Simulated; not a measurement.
# Ba2N: varying the input

Aim: change settings of a sound input for Ba2N at random, sound and unsound, see how each run ends, and step back from each failure until it runs.

Method: DFT PBE, scalar-relativistic, plane waves, PAW for the reference; the trials change it, as their inputs show.

## (1) The system as given

Symmetry: R-3m, No. 166, trigonal system. Conventional cell: a = 3.991 Å, b = 3.991 Å, c = 22.079 Å, α = 90.00°, β = 90.00°, γ = 120.00°. Ba (site symmetry 3m) is surrounded by 3 N at 2.73 Å. Around N (site symmetry -3m) lie 6 Ba at 2.73 Å.

Coordinates:

```
Ba N
1.0
     1.99540    1.15204    7.35967
    -1.99540    1.15204    7.35967
     0.00000   -2.30409    7.35967
Ba N
2 1
Direct
  0.26690 0.26690 0.26690
  0.73310 0.73310 0.73310
  0.00000 0.00000 0.00000
```

Source of the structure: the Crystallography Open Database. It is taken as it stands there.

## (2) The reference input

Contents of input.yaml:

```yaml
crystal:
  lattice:
    - [1.9953990947, 1.1520442045, 7.35967]
    - [-1.9953990947, 1.1520442045, 7.35967]
    - [0.0, -2.3040884089, 7.35967]
  atoms:
    - { symbol: Ba, position: [0.2669, 0.2669, 0.2669] }
    - { symbol: Ba, position: [0.7331, 0.7331, 0.7331] }
    - { symbol: "N", position: [0.0, 0.0, 0.0] }
basis:
  ecutwfc: 420
kpoints:
  mp_grid: { grid: [6, 6, 6] }
hamiltonian:
  xc: pbe
scf:
  occupations: { method: gaussian, width: 0.1 }
output:
  forces: true
  stress: true
  eigenvalues: true
```

Its results, from an earlier run: -4094.7995 eV/atom at zero smearing, pressure 1.30 GPa, largest force 0.183 eV/Å, no gap on the mesh, in 8 SCF cycles and 6.7 s.

These settings were drawn at random to show what each does; none of the numbers is a converged property of the crystal. Energies are extrapolated to zero smearing. Many trials also carry a cap on SCF cycles, which stays when other changes are undone.

## (3) Trial 1

input.yaml: that of step 2 with these lines changed.

```diff
@@ -9,6 +9,8 @@
     - { symbol: "N", position: [0.0, 0.0, 0.0] }
+  symmetry: { tolerance: 0.01 }
 basis:
-  ecutwfc: 420
+  ecutwfc: 370
 kpoints:
-  mp_grid: { grid: [6, 6, 6] }
+  mp_grid: { grid: [3, 3, 3] }
+  band_path: { path: [VBM, CBM], npoints: 5 }
 hamiltonian:
@@ -17,2 +19,3 @@
   occupations: { method: gaussian, width: 0.1 }
+  max_iter: 300
 output:
```

Command:

```bash
> dft run input.yaml --threads 1 --pin off --max-ram 1331MiB --backend cpu --events-out ev --progress --plain --runs-dir out
```

Standard output:

```text
Warning: basis.ecutwfc = 370 eV is below the records' recommended 420 eV, and the density's cutoff is lower with it unless basis.ecutrho_ratio is high enough to keep the records' density cutoff: compare with a run at a higher cutoff
Warning: RAYON_NUM_THREADS=1 ignored (pool sized by the plan → 1); use --threads N
basis.fft_grid_basis auto: the FFT boxes are laid along the combinations [[1, 0, -1], [0, 1, -1], [0, 0, 1]] of the cell's own vectors, 3.991, 3.991 and 7.712 Å long. The dense box has 27×27×50 points. Along the cell's own vectors, as sized, it would have 50×50×50, 3.43 times as many. Of the 12 symmetry operations that the crystal satisfies within crystal.symmetry.tolerance (time reversal apart; of a slab, those that keep its plane) the dense box along the cell's own vectors carries 12, and the one as laid loses 8 of those. basis.fft_grid_basis: typed keeps the cell's own vectors: state it where this run's energies or levels are differenced outside the engine with another run's, or held beside a run that keeps those vectors.
Engine: dft, x86_64-unknown-linux-gnu
Pseudopotentials: kind: paw
Pseudopotential: Ba, paw, valence charge 10, recommended cutoff 420 eV (normal), Ba.paw
Pseudopotential: N, paw, valence charge 5, recommended cutoff 420 eV (normal), N.paw
Functional definition: PBE
  parameter kappa = 0.804
  parameter beta = 0.06672455060314922
  exchange = pbe_x(kappa = kappa, mu = beta*pi^2/3)
  correlation = pbe_c(beta = beta)
Crystal: 3 atoms, lattice volume = 101.510 Å³
Basis set: ecut = 370 eV, 1655 PW (Γ), FFT grids on a1−a3, a2−a3, a3, exchange–correlation on 54×54×100 points (8 copies of the dense FFT grid, shifted against one another)
Bands: 17, of which v1, the nominal top of the filled ones, is band 13 counted from 1 (12 counted from 0)
Symmetry: 12 space group operations
Space group: R-3m (ITA 166), of the structure as read, at distance tolerance 4.7e-2 Å
k-points: 6 of 27
Non-local potential: Ba, projectors of the file, l = 0: 3, l = 1: 2, l = 2: 2, l = 3: 2
Non-local potential: N, projectors of the file, l = 0: 2, l = 1: 2, l = 2: 1
PAW form: soft (Blöchl's): semilocal exchange-correlation on the pseudo side does not see the compensation charge
PAW one-centre angular grid: Ba, 194 points (default); XC on 64 Gauss nodes
PAW one-centre angular grid: N, 110 points (default); XC on 64 Gauss nodes
Initial density: superposition of atomic densities (neutral atoms: chi_scale 0, normalization atom), corrected by the library's trained network
Initial wavefunctions: pseudopotential atomic-orbital guess
Functional: x = pbe(κ = 0.804, μ = 0.2195149727645171), c = pbe(β = 0.06672455060314922)
SCF iter   1: F=—  HF=-12284.329725 eV  |F-HF|=—  |Δ(HF+E_count)|=         —  Δρ=5.05e-3  dr2=7.93e-2  ethr=1.77e-3  ⟨swp⟩=6.3  Hψ=604  notcnv=0
preconditioner: auto → Resta (q_TF=auto, 2.160 Å⁻¹)  ε∞=3.4  [insulator: Δε(μ)=0.219 eV  Ē_g=11.001 eV  σ=0.100 eV  W_gap=0.80  n_scr=22 (ndim 8)  ℏωp=16.9 eV  f_vac=0.000  D(μ)=2.79/eV (n_scr^D=22)  ε∞_Penn≈3.4]
SCF iter   2: F=—  HF=-12284.321158 eV  |F-HF|=—  |Δ(HF+E_count)|=   8.57e-3  Δρ=4.91e-3  dr2=2.98e-2  ethr=3.17e-4  ⟨swp⟩=2.0  Hψ=191  notcnv=0  defer=1
SCF iter   3: F=—  HF=-12284.316532 eV  |F-HF|=—  |Δ(HF+E_count)|=   4.63e-3  Δρ=9.78e-4  dr2=3.23e-3  ethr=1.19e-4  ⟨swp⟩=2.0  Hψ=128  notcnv=0  defer=1
SCF iter   4: F=—  HF=-12284.316353 eV  |F-HF|=—  |Δ(HF+E_count)|=   1.79e-4  Δρ=2.84e-4  dr2=1.14e-4  ethr=1.29e-5  ⟨swp⟩=2.8  Hψ=159  notcnv=0  defer=1
SCF iter   5: F=—  HF=-12284.316429 eV  |F-HF|=—  |Δ(HF+E_count)|=   7.62e-5  Δρ=1.07e-4  dr2=4.51e-5  ethr=4.54e-7  ⟨swp⟩=2.2  Hψ=166  notcnv=0  defer=1
SCF iter   6: F=—  HF=-12284.316418 eV  |F-HF|=—  |Δ(HF+E_count)|=   1.12e-5  Δρ=3.21e-5  dr2=1.65e-6  ethr=1.81e-7  ⟨swp⟩=3.0  Hψ=166  notcnv=0  defer=1
SCF iter   7: F=-12284.316418 eV  HF=-12284.316418 eV  |F-HF|=9.92e-9  |Δ(HF+E_count)|=   7.11e-7  Δρ=3.78e-6  dr2=1.97e-8  ethr=4.00e-10  ⟨swp⟩=5.5  Hψ=569  notcnv=0
SCF 1 converged in 7 iterations: F = -12284.316418 eV  dr2 = 1.97e-8
NSCF: frozen V_eff on 32 k-points
NSCF: frozen V_eff on 32 k-points
NSCF: frozen V_eff on 22 k-points
NSCF: frozen V_eff on 10 k-points
NSCF: frozen V_eff on 10 k-points
NSCF: frozen V_eff on 10 k-points
NSCF: frozen V_eff on 10 k-points
NSCF: frozen V_eff on 9 k-points
NSCF: frozen V_eff on 6 k-points
NSCF: frozen V_eff on 14 k-points
NSCF: frozen V_eff on 6 k-points
NSCF: frozen V_eff on 14 k-points
NSCF: frozen V_eff on 10 k-points
NSCF: frozen V_eff on 16 k-points
NSCF: frozen V_eff on 8 k-points
NSCF: frozen V_eff on 6 k-points
NSCF: frozen V_eff on 14 k-points
NSCF: frozen V_eff on 8 k-points
WARN: the band path's VBM lies 2.391 eV over its CBM: any gap on the run's own k-points comes from their sampling
NSCF: frozen V_eff on 6 k-points
SCF converged after 7 iterations
Free energy (F): -12284.316418 eV
Harris-Foulkes:  -12284.316418 eV  (|F-HF|=9.92e-9)
Internal energy: -12284.298878 eV  (E = F + TS)
E sigma→0 (E₀):  -12284.307648 eV
Entropy (-TS):   -0.017540 eV (-5.847 meV/atom)
Fermi energy:    8.079461 eV
--- Per-component energies (eV) ---
  E_band       = -103.405571
  E_kinetic    = 467.318969
  E_local      = -1190.499627  (includes V_loc(G=0)·N_el)
  E_nonlocal   = 160.271707
  E_hartree    = 449.226976
  E_xc         = -397.297174
  E_vxc        = -349.136117  (∫ρ·V_xc dr)
  E_paw        = -10578.358163  (= ΣΔE_a)
  E_vpaw       = -89.815077  (= ΣTr[D̂ρ^β])
  E_aug_tail   = 0.000077  (compensation charges beyond the density's cutoff)
  E_ewald      = -1194.961643
  E_smearing   = -0.017540  (= −TS)
  E_closure    = -0.000000  (closes the sum)
  Σ components = -12284.316418   (vs F -12284.316418, Δ=0.00e0)
--- Forces (eV/Å), atoms counted from 1 ---
  atom   1  Ba     0.00000000    -0.00000000    -0.32006761
  atom   2  Ba    -0.00000000     0.00000000     0.32006761
  atom   3  N      0.00000000    -0.00000000    -0.00000000
  max |Σ_I F_I| component: 5.55e-17 eV/Å
--- Stress (GPa, compression-positive) ---
        1.261450       0.000000       0.000000
        0.000000       1.261450       0.000000
        0.000000       0.000000       1.718681
  P = ⅓ Tr σ = 1.4139 GPa (14.139 kbar)
--- Band table (eV; the first three rows and the last of 6) ---
  k-point 0: bands = ["-19.9772", "-19.7839", "-6.5205", "-4.7563", "-4.7563", "-4.6620", "-4.6271", "-4.6271", "-2.9796", "5.3279", "6.0775", "6.0775", "6.7107", "9.9754", "10.1778", "10.6060", "10.6060"]
  k-point 1: bands = ["-19.8434", "-19.7349", "-6.5844", "-5.6236", "-5.1588", "-5.0348", "-4.7244", "-4.7151", "-2.8708", "5.7962", "6.3937", "6.5381", "8.0281", "8.7319", "9.9690", "10.6391", "11.0753"]
  k-point 2: bands = ["-19.8432", "-19.7350", "-6.5895", "-5.6555", "-5.1242", "-5.0427", "-4.7154", "-4.6973", "-2.8784", "5.6502", "6.3794", "6.4989", "8.1916", "8.8542", "9.8676", "10.3976", "11.5755"]
  k-point 5: bands = ["-19.8411", "-19.7372", "-6.5925", "-5.6342", "-5.1016", "-5.0393", "-4.7434", "-4.7194", "-2.8815", "5.8159", "6.3795", "6.5220", "7.9765", "8.5429", "9.6576", "10.6801", "12.0177"]
```

Run time: 14 s. Hardware: 1 thread of an x86-64 CPU, shared host; peak memory 0.32 GiB.

The run converges in 7 SCF iterations on 6 irreducible k-points: energy 30.2 meV per atom above the reference, pressure 1.41 GPa, largest force 0.320 eV/Å, no gap on the mesh. It warns that the cutoff lies under the recommended one.

## (4) Trial 2

input.yaml: that of step 2 with these lines changed.

```diff
@@ -10,9 +10,11 @@
 basis:
-  ecutwfc: 420
+  precision: f64
 kpoints:
-  mp_grid: { grid: [6, 6, 6] }
+  mp_grid: { kspacing: 0.68 }
 hamiltonian:
-  xc: pbe
+  xc: 3
 scf:
   occupations: { method: gaussian, width: 0.1 }
+  self_checks: high
+  max_iter: 76
 output:
@@ -21 +23,4 @@
   eigenvalues: true
+magnetization:
+  spin_polarized: true
+  initial_magnetization: 1.0
```

Command:

```bash
> dft run input.yaml --threads 1 --pin off --max-ram 1331MiB --backend cpu --events-out ev --progress --plain --runs-dir out
```

Standard output:

```text
Error: YAML parse error: error: line 15 column 7: hamiltonian.xc: expected a functional name (`lda`, `pbe`, `pbesol`, `rpbe`, `revpbe`, `blyp`, `pbe0`, `revpbe0`, `b3lyp`, `b3lyp5`, `hse06`, `wpbeh`, `hiss`, `lc_wpbe`, `cam_b3lyp`, `hf`, `r2scan`, `r2scanh`, `r2scan0`, `r2scan50`), a composition map {exchange, correlation, exx}, a preset with keys of its own {preset, exchange, correlation, exx}, or a text {text, parameters, exx} or {name, parameters, exx}, got a number
  --> <input>:15:7
   |
13 |   mp_grid: { kspacing: 0.68 }
14 | hamiltonian:
15 |   xc: 3
   |       ^ hamiltonian.xc: expected a functional name (`lda`, `pbe`, `pbesol`, `rpbe`, `revpbe`, `blyp`, `pbe0`, `revpbe0`, `b3lyp`, `b3lyp5`, `hse06`, `wpbeh`, `hiss`, `lc_wpbe`, `cam_b3lyp`, `hf`, `r2scan`, `r2scanh`, `r2scan0`, `r2scan50`), a composition map {exchange, correlation, exx}, a preset with keys of its own {preset, exchange, correlation, exx}, or a text {text, parameters, exx} or {name, parameters, exx}, got a number
16 | scf:
17 |   occupations: { method: gaussian, width: 0.1 }
   |
```

Run time: 0.02 s. Hardware: 1 thread, shared host; peak memory 0.05 GiB.

The program refuses the input.

## (5) Trial 2, with the functional set back

input.yaml: that of step 4 with these lines changed.

```diff
@@ -14,3 +14,3 @@
 hamiltonian:
-  xc: 3
+  xc: pbe
 scf:
```

Command:

```bash
> dft run input.yaml --threads 1 --pin off --max-ram 1331MiB --backend cpu --events-out ev --progress --plain --runs-dir out
```

Standard output:

```text
[... 51 lines left out ...]
SCF 1 converged in 19 iterations: F = -12284.368966 eV  dr2 = 2.78e-12
SCF converged after 19 iterations
Magnetization: 0.5556 μB (12.7778 up, 12.2222 down)
Absolute magnetization: 0.5570 μB (∫|ρ↑−ρ↓|, with the PAW one-centre terms)
Spin contamination: 0.0102 ħ² per cell (⟨S²⟩ above its minimum at these occupations)
Per-site moments (μB) at R_I (Å): [(0.030713879012518656, 1.1266819268658077), (0.03071387901251861, 1.1266819268658073), (0.024849654039324317, 1.1266819268658073)]
Free energy (F): -12284.368966 eV
Harris-Foulkes:  -12284.368966 eV  (|F-HF|=0.00e0)
Internal energy: -12284.358796 eV  (E = F + TS)
E sigma→0 (E₀):  -12284.363881 eV
Entropy (-TS):   -0.010170 eV (-3.390 meV/atom)
Fermi energy:    8.262253 eV
--- Per-component energies (eV) ---
  E_band       = -102.456172
  E_kinetic    = 467.208499
  E_local      = -1191.621524  (includes V_loc(G=0)·N_el)
  E_nonlocal   = 160.535693
  E_hartree    = 450.272825
  E_xc         = -397.356398
  E_vxc        = -349.235237  (∫ρ·V_xc dr)
  E_paw        = -10578.436334  (= ΣΔE_a)
  E_vpaw       = -89.889380  (= ΣTr[D̂ρ^β])
  E_aug_tail   = 0.000085  (compensation charges beyond the density's cutoff)
  E_ewald      = -1194.961643
  E_smearing   = -0.010170  (= −TS)
  E_closure    = 0.000000  (closes the sum)
  Σ components = -12284.368966   (vs F -12284.368966, Δ=0.00e0)
--- Forces (eV/Å), atoms counted from 1 ---
  atom   1  Ba     0.00000000    -0.00000000    -0.25222243
  atom   2  Ba     0.00000000     0.00000000     0.25222243
  atom   3  N     -0.00000000     0.00000000     0.00000000
  max |Σ_I F_I| component: 5.55e-17 eV/Å
--- Stress (GPa, compression-positive) ---
        0.904767       0.000000       0.000000
        0.000000       0.904767       0.000000
        0.000000       0.000000       1.720014
  P = ⅓ Tr σ = 1.1765 GPa (11.765 kbar)
--- Band table (eV; the first three rows and the last of 12) ---
  k-point 0 ↑: bands = ["-19.9589", "-19.7664", "-6.4991", "-4.7377", "-4.7377", "-4.6573", "-4.6083", "-4.6083", "-2.9385", "5.3571", "6.1283", "6.1283", "6.3943", "9.9242", "10.1648", "10.6018", "10.6018"]
  k-point 1 ↑: bands = ["-19.8252", "-19.7172", "-6.5508", "-5.6087", "-5.1524", "-5.0151", "-4.7100", "-4.7072", "-2.8241", "5.8156", "6.4439", "6.5796", "7.7226", "8.7023", "9.8105", "10.5683", "11.0055"]
  k-point 2 ↑: bands = ["-19.8251", "-19.7173", "-6.5563", "-5.6435", "-5.1147", "-5.0235", "-4.6976", "-4.6911", "-2.8322", "5.6328", "6.4284", "6.5341", "8.0012", "8.7496", "9.6811", "10.3680", "11.4915"]
  k-point 5 ↓: bands = ["-19.7922", "-19.6891", "-6.5244", "-5.5813", "-5.0509", "-4.9896", "-4.6894", "-4.6726", "-2.7988", "5.9033", "6.4716", "6.6061", "8.2903", "8.6428", "9.8403", "10.7613", "12.0898"]
```

Run time: 6.3 s. Hardware: 1 thread of an x86-64 CPU, shared host; peak memory 0.34 GiB.

The run converges in 19 SCF iterations on 6 irreducible k-points: energy 11.5 meV per atom above the reference, pressure 1.18 GPa, largest force 0.252 eV/Å, no gap on the mesh, cell moment 0.56 μB.

(Part 1 of 2 ends here.)
